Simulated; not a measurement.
YbH3:

```
CELL_PARAMETERS angstrom
0.00000 2.60497 2.60497
2.60497 0.00000 2.60497
2.60497 2.60497 0.00000
ATOMIC_POSITIONS crystal
Yb 0.00000 0.00000 0.00000
H 0.50000 0.50000 0.50000
H 0.25000 0.25000 0.25000
H 0.75000 0.75000 0.75000
```

The cell comes from a database or a generator and needn't be the stable form of this composition.

Base run:

* Program: an electronic-structure code
* Functional: PBE
* Potentials or basis: built-in PAW
* Cutoff: 420 eV (not typed: the program's choice for these potentials)
* k mesh: 9 × 9 × 9
* Occupations: fermi-dirac, width 0.05 eV
* Spin: no spin polarisation

Its results: band gap on the k mesh none (metal or under the smearing width); pressure -5.4 GPa.

Q: The run is repeated on the same cell with these changes: spin from no spin polarisation to collinear spin, ferromagnetic start. What comes out?

A: Band gap on the k mesh none (metal or under the smearing width); pressure -5.4 GPa; net moment 0.17 μB per cell; site moments Yb +0.16; H +0.00 μB.

Caveats: without U or exact exchange the f levels are misplaced, which can close gaps and shift moments and volumes; spin-orbit coupling is left out, which moves the levels of the heavy elements (some runs).

Of two timed runs behind this (PBE single point; inputs of 4 atoms), the shorter needed 1.4 s of wall time and the longer 4.5 s, on 2 threads of Intel Xeon Platinum 8375C (Ice Lake). The hosts were shared, so the times are rough. The program was a development build.
